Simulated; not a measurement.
**GeH₅NOSi: one molecule under many settings**

How do the results and run time of GeH₅NOSi respond when the settings are drawn wide?

Computed with an electronic-structure code, Gaussian basis. Level: the settings change from run to run.

**1. The geometry**

An earlier PBE0-D4 in a triple-zeta def2 set relaxation fixed the geometry.

9 atoms, charge 0, spin multiplicity 1.

Atoms are counted from 1 here; the program's logs count them from 0.

Bond lengths: N1–Si2 1.688 Å, N1–H5 1.006 Å, N1–H6 1.006 Å, Si2–O3 1.629 Å, Si2–Ge4 2.283 Å, Si2–H7 1.482 Å, O3–Ge4 1.916 Å, Ge4–H8 1.542 Å, Ge4–H9 1.542 Å. Angles: Si2–N1–H5 123.6°, Si2–N1–H6 121.8°, H5–N1–H6 113.2°, N1–Si2–O3 117.8°, N1–Si2–Ge4 127.6°, N1–Si2–H7 106.4°, O3–Si2–Ge4 55.7°, O3–Si2–H7 120.0°, Ge4–Si2–H7 121.2°, Si2–O3–Ge4 79.7°, Si2–Ge4–O3 44.6°, Si2–Ge4–H8 125.6°, Si2–Ge4–H9 123.1°, O3–Ge4–H8 107.9°, O3–Ge4–H9 106.6°, H8–Ge4–H9 108.4°.

As a file:

```xyz
9

N    -0.85411    1.63641    0.07388
Si    0.31255    0.49954   -0.37002
O     1.13535   -0.24835    0.82017
Ge    0.27555   -1.75219    0.00183
H    -1.49058    1.50918    0.84229
H    -1.11258    2.39591   -0.53268
H     1.04101    1.07610   -1.52452
H     1.37101   -2.75097   -0.42254
H    -0.58982   -2.41212    1.09460
```

**2. wB97M-V/def2-SVP**

Set apart from the defaults: multiplicity 3.

in.yaml reads:

```yaml
crystal:
  periodic: [false, false, false]
  atoms:
    - {symbol: N, position_ang: [-0.854106, 1.636410, 0.073883]}
    - {symbol: Si, position_ang: [0.312553, 0.499535, -0.370024]}
    - {symbol: O, position_ang: [1.135351, -0.248352, 0.820167]}
    - {symbol: Ge, position_ang: [0.275552, -1.752190, 0.001829]}
    - {symbol: H, position_ang: [-1.490576, 1.509179, 0.842286]}
    - {symbol: H, position_ang: [-1.112576, 2.395910, -0.532685]}
    - {symbol: H, position_ang: [1.041010, 1.076097, -1.524523]}
    - {symbol: H, position_ang: [1.371011, -2.750972, -0.422538]}
    - {symbol: H, position_ang: [-0.589818, -2.412116, 1.094604]}
basis:
  gaussian: {orbitals: def2-SVP}
magnetization: {spin_polarized: true, initial_magnetization: 2}
hamiltonian: {xc: {name: wB97M-V}}
```

The run is started by

```console
$ dft run in.yaml --threads 4 --pin off --events-out ev --progress --plain --max-ram 10444MiB
```

The log of the run (excerpt; [...] marks lines left out):

```text
Functional definition: wB97M-V
  name "wB97M-V"
  cite "Mardirossian & Head-Gordon, J. Chem. Phys. 144, 214110 (2016) doi:10.1063/1.4952647"
  cite "Becke, J. Chem. Phys. 107, 8554 (1997) doi:10.1063/1.475007"
  cite "Vydrov & Van Voorhis, J. Chem. Phys. 133, 244103 (2010) doi:10.1063/1.3521275"
  # Of w^i u^j: cxij and so on, Table III.
[...]
  gx(w, u) = 1 - cx + cx01*u + cx10*w
  gss(w, u) = css00 + css04*u^4 + css10*w + css20*w^2 + css43*w^4*u^3
  gos(w, u) = cos00 + cos10*w + (cos20 + cos21*u)*w^2 + (cos60 + cos61*u)*w^6
[...]
      + integral(e_c_pw_mod_opposite_spin*gos(b97_w_opposite, b97_u_opposite)) + vv10(b, c)
1008 factors; integrals over basis functions are off by at most 1.2e-3 eV
302 factors; integrals over basis functions are off by at most 5.9e-6 eV
[...]
mean field -67994.02889670 eV, -2498.7344739456 hartree, gradient 7.6e-5 eV, S^2 2.004375; 0 other end points of the search recorded, 0 dependent functions left out
reference -67994.02893942 eV, -2498.7344755155 hartree; 34, 32 occupied and 69, 71 virtual orbitals, 1008 factors
Total energy: -67994.02893942 eV, -2498.7344755155 hartree
```

Run time: 8.5 s. Hardware: 4 threads of Intel Xeon Platinum 8175M at 2.50GHz, shared host; peak memory 0.55 GiB.

⟨S²⟩ 2.004.

**3. wPBEh/def2-mTZVPP**

Options: atoms shaken by 0.03 Å.

in.yaml reads:

```yaml
crystal:
  periodic: [false, false, false]
  atoms:
    - {symbol: N, position_ang: [-0.881291, 1.586158, 0.086000]}
    - {symbol: Si, position_ang: [0.303658, 0.475062, -0.360922]}
    - {symbol: O, position_ang: [1.147732, -0.260212, 0.810446]}
    - {symbol: Ge, position_ang: [0.284821, -1.740846, -0.034399]}
    - {symbol: H, position_ang: [-1.528902, 1.499624, 0.851944]}
    - {symbol: H, position_ang: [-1.098502, 2.373256, -0.530504]}
    - {symbol: H, position_ang: [1.066569, 1.089042, -1.503026]}
    - {symbol: H, position_ang: [1.320522, -2.758873, -0.433177]}
    - {symbol: H, position_ang: [-0.580767, -2.437105, 1.066224]}
basis:
  gaussian: {orbitals: def2-mTZVPP}
hamiltonian: {xc: {name: wPBEh}}
output: {forces: true}
```

The command is unchanged.

The log of the run (excerpt; [...] marks lines left out):

```text
Functional definition: wPBEh
  name "wPBEh"
  cite "Heyd, Scuseria & Ernzerhof, J. Chem. Phys. 118, 8207 (2003) doi:10.1063/1.1564060"
  cite "Krukau, Vydrov, Izmaylov & Scuseria, J. Chem. Phys. 125, 224106 (2006) doi:10.1063/1.2404663"
  cite "Heyd & Scuseria, J. Chem. Phys. 120, 7274 (2004) doi:10.1063/1.1668634"
  cite "Ernzerhof & Perdew, J. Chem. Phys. 109, 3313 (1998) doi:10.1063/1.476928"
  cite "Perdew, Burke & Ernzerhof, Phys. Rev. Lett. 77, 3865 (1996) doi:10.1103/PhysRevLett.77.3865"
  parent pbe
[...]
1261 factors; integrals over basis functions are off by at most 1.1e-3 eV
101 factors; integrals over basis functions are off by at most 3.7e-7 eV
[...]
mean field -68003.08941569 eV, -2499.0674418770 hartree, gradient 3.9e-5 eV, S^2 0.000000; 0 other end points of the search recorded, 0 dependent functions left out
[...]
reference -68003.08945206 eV, -2499.0674432137 hartree; 33, 33 occupied and 103, 103 virtual orbitals, 1261 factors
Total energy: -68003.08945206 eV, -2499.0674432137 hartree
Atom 0 at    -0.881291     1.586158     0.086000 Å, force    -0.307044     0.876460    -0.461421 eV/Å
Atom 1 at     0.303658     0.475062    -0.360922 Å, force     0.223594     0.910643    -0.781963 eV/Å
Atom 2 at     1.147732    -0.260212     0.810446 Å, force     0.340882    -0.157202     0.480176 eV/Å
Atom 3 at     0.284821    -1.740846    -0.034399 Å, force    -0.701897    -0.814646     0.572058 eV/Å
Atom 4 at    -1.528902     1.499624     0.851944 Å, force     0.042336    -0.086419    -0.041199 eV/Å
Atom 5 at    -1.098502     2.373256    -0.530504 Å, force     0.095813    -0.520514     0.469449 eV/Å
Atom 6 at     1.066569     1.089042    -1.503026 Å, force    -0.293598    -0.129236     0.267929 eV/Å
Atom 7 at     1.320522    -2.758873    -0.433177 Å, force     0.480150    -0.313827    -0.247240 eV/Å
Atom 8 at    -0.580767    -2.437105     1.066224 Å, force     0.119764     0.234742    -0.257789 eV/Å
Dipole moment:    -0.470957     0.233438    -0.262082 e Å
```

Wall time 3.2 s (4 threads of Intel Xeon Platinum 8175M at 2.50GHz, shared host).

Largest force 1.221 eV/Å, dipole 2.82 D.

**4. HF/def2-mTZVPP**

This run has multiplicity 3, atoms shaken by 0.15 Å, high accuracy.

in.yaml reads:

```yaml
crystal:
  periodic: [false, false, false]
  atoms:
    - {symbol: N, position_ang: [-1.074144, 1.420139, 0.152281]}
    - {symbol: Si, position_ang: [0.301323, 0.298728, -0.387669]}
    - {symbol: O, position_ang: [1.008833, -0.433401, 0.869179]}
    - {symbol: Ge, position_ang: [0.244287, -1.650812, 0.151586]}
    - {symbol: H, position_ang: [-1.577814, 1.309870, 0.797891]}
    - {symbol: H, position_ang: [-1.026509, 2.385816, -0.504870]}
    - {symbol: H, position_ang: [0.974708, 1.244909, -1.784350]}
    - {symbol: H, position_ang: [1.156388, -2.835834, -0.362292]}
    - {symbol: H, position_ang: [-0.658536, -2.474755, 1.070835]}
basis:
  gaussian: {orbitals: def2-mTZVPP}
magnetization: {spin_polarized: true, initial_magnetization: 2}
hamiltonian: {xc: {name: HF}}
accuracy: high
output: {forces: true}
```

Launched as before.

The log of the run (excerpt; [...] marks lines left out):

```text
Functional definition: HF
  name "HF"
  cite "Fock, Z. Phys. 61, 126 (1930) doi:10.1007/BF01340294"
  parent pbe
[...]
2707 factors; integrals over basis functions are off by at most 1.7e-8 eV
[...]
mean field -67927.36689452 eV, -2496.2846905507 hartree, gradient 3.2e-8 eV, S^2 2.042166; 4 other end points of the search recorded, 0 dependent functions left out
[...]
reference -67927.36689452 eV, -2496.2846905507 hartree; 34, 32 occupied and 102, 104 virtual orbitals, 2707 factors
Total energy: -67927.36689452 eV, -2496.2846905507 hartree
Atom 0 at    -1.074144     1.420139     0.152281 Å, force    13.061065     2.996243   -16.320765 eV/Å
Atom 1 at     0.301323     0.298728    -0.387669 Å, force    -0.707922    12.773006    -4.142546 eV/Å
Atom 2 at     1.008833    -0.433401     0.869179 Å, force     2.685681     5.197248     3.380308 eV/Å
Atom 3 at     0.244287    -1.650812     0.151586 Å, force    -3.689860   -16.712046     0.089904 eV/Å
Atom 4 at    -1.577814     1.309870     0.797891 Å, force    -9.435140    -1.240343    11.690247 eV/Å
Atom 5 at    -1.026509     2.385816    -0.504870 Å, force    -0.868385    -4.295437     3.427076 eV/Å
Atom 6 at     0.974708     1.244909    -1.784350 Å, force    -0.581545     0.028358     1.442749 eV/Å
Atom 7 at     1.156388    -2.835834    -0.362292 Å, force    -0.284855     1.102392    -0.537271 eV/Å
Atom 8 at    -0.658536    -2.474755     1.070835 Å, force    -0.179039     0.150580     0.970298 eV/Å
Dipole moment:    -0.258235     0.119007    -0.018139 e Å
```

Run time: 16 s. Hardware: 4 threads of Intel Xeon Platinum 8175M at 2.50GHz, shared host; peak memory 0.81 GiB.

Largest force 21.117 eV/Å, dipole 1.37 D, ⟨S²⟩ 2.042.

**5. revPBE0/def2-TZVPP**

in.yaml reads:

```yaml
crystal:
  periodic: [false, false, false]
  atoms:
    - {symbol: N, position_ang: [-0.854106, 1.636410, 0.073883]}
    - {symbol: Si, position_ang: [0.312553, 0.499535, -0.370024]}
    - {symbol: O, position_ang: [1.135351, -0.248352, 0.820167]}
    - {symbol: Ge, position_ang: [0.275552, -1.752190, 0.001829]}
    - {symbol: H, position_ang: [-1.490576, 1.509179, 0.842286]}
    - {symbol: H, position_ang: [-1.112576, 2.395910, -0.532685]}
    - {symbol: H, position_ang: [1.041010, 1.076097, -1.524523]}
    - {symbol: H, position_ang: [1.371011, -2.750972, -0.422538]}
    - {symbol: H, position_ang: [-0.589818, -2.412116, 1.094604]}
basis:
  gaussian: {orbitals: def2-TZVPP}
hamiltonian: {xc: {name: revPBE0}}
```

The command is unchanged.

The log of the run (excerpt; [...] marks lines left out):

```text
Functional definition: revPBE0
  name "revPBE0"
  cite "Zhang & Yang, Phys. Rev. Lett. 80, 890 (1998) doi:10.1103/PhysRevLett.80.890"
  cite "Adamo & Barone, J. Chem. Phys. 110, 6158 (1999) doi:10.1063/1.478522"
  cite "Perdew, Burke & Ernzerhof, Phys. Rev. Lett. 77, 3865 (1996) doi:10.1103/PhysRevLett.77.3865"
[...]
1293 factors; their error is unknown
[...]
mean field -68010.26502349 eV, -2499.3311405999 hartree, gradient 1.7e-5 eV, S^2 0.000000; 0 other end points of the search recorded, 0 dependent functions left out
reference -68010.26506273 eV, -2499.3311420418 hartree; 33, 33 occupied and 189, 189 virtual orbitals, 1293 factors
Total energy: -68010.26506273 eV, -2499.3311420418 hartree
```

It took 2.5 s on 4 threads of Intel Xeon Platinum 8175M at 2.50GHz, shared host.

**6. PBEsol/6-31G***

Set apart from the defaults: multiplicity 3, a point charge of 1.00 e beside it, relativity set to none, high accuracy, the search for lower states set to full.

in.yaml: that of step 5 with these lines changed.

```diff
@@ -13,3 +13,7 @@
 basis:
-  gaussian: {orbitals: def2-TZVPP}
-hamiltonian: {xc: {name: revPBE0}}
+  gaussian: {orbitals: "6-31G*", point_charges: [{charge: 1.00, position_ang: [4.315, 0.358, 0.453]}]}
+magnetization: {spin_polarized: true, initial_magnetization: 2}
+hamiltonian: {xc: {name: PBEsol}, pseudopotentials: {relativity: none}}
+accuracy: high
+scf: {lower_state_search: full}
+output: {forces: true}
```

Same command.

The log of the run (excerpt; [...] marks lines left out):

```text
Functional definition: PBEsol
  name "PBEsol"
  cite "Perdew et al., Phys. Rev. Lett. 100, 136406 (2008) doi:10.1103/PhysRevLett.100.136406"
  cite "Perdew, Burke & Ernzerhof, Phys. Rev. Lett. 77, 3865 (1996) doi:10.1103/PhysRevLett.77.3865"
  parent pbesol
[...]
1991 factors; integrals over basis functions are off by at most 4.6e-9 eV
[...]
mean field -67919.43978205 eV, -2495.9933745407 hartree, gradient 4.8e-8 eV, S^2 2.002303; 11 other end points of the search recorded, 0 dependent functions left out
[...]
reference -67919.43978633 eV, -2495.9933746979 hartree; 34, 32 occupied and 60, 62 virtual orbitals, 1991 factors
Total energy: -67919.43978633 eV, -2495.9933746979 hartree
Atom 0 at    -0.854106     1.636410     0.073883 Å, force     0.395049     0.139431    -0.074836 eV/Å
Atom 1 at     0.312553     0.499535    -0.370024 Å, force    -0.551836     2.908054    -0.737486 eV/Å
Atom 2 at     1.135351    -0.248352     0.820167 Å, force     1.365568     0.194908     0.860437 eV/Å
Atom 3 at     0.275552    -1.752190     0.001829 Å, force    -1.045368    -4.796348    -0.206591 eV/Å
Atom 4 at    -1.490576     1.509179     0.842286 Å, force    -0.494029    -0.110902     0.625044 eV/Å
Atom 5 at    -1.112576     2.395910    -0.532685 Å, force    -0.324539     0.673564    -0.478768 eV/Å
Atom 6 at     1.041010     1.076097    -1.524523 Å, force     0.418929     0.475556    -0.432690 eV/Å
Atom 7 at     1.371011    -2.750972    -0.422538 Å, force     0.673651     0.255828    -0.074432 eV/Å
Atom 8 at    -0.589818    -2.412116     1.094604 Å, force    -0.097598     0.412072     0.431950 eV/Å
Dipole moment:    -0.830855     0.618757    -0.209490 e Å
```

Run time: 21 s. Hardware: 4 threads of Intel Xeon Platinum 8175M at 2.50GHz, shared host.

Largest force 4.913 eV/Å, dipole 5.08 D, ⟨S²⟩ 2.002.

[end of part 1 of 2]
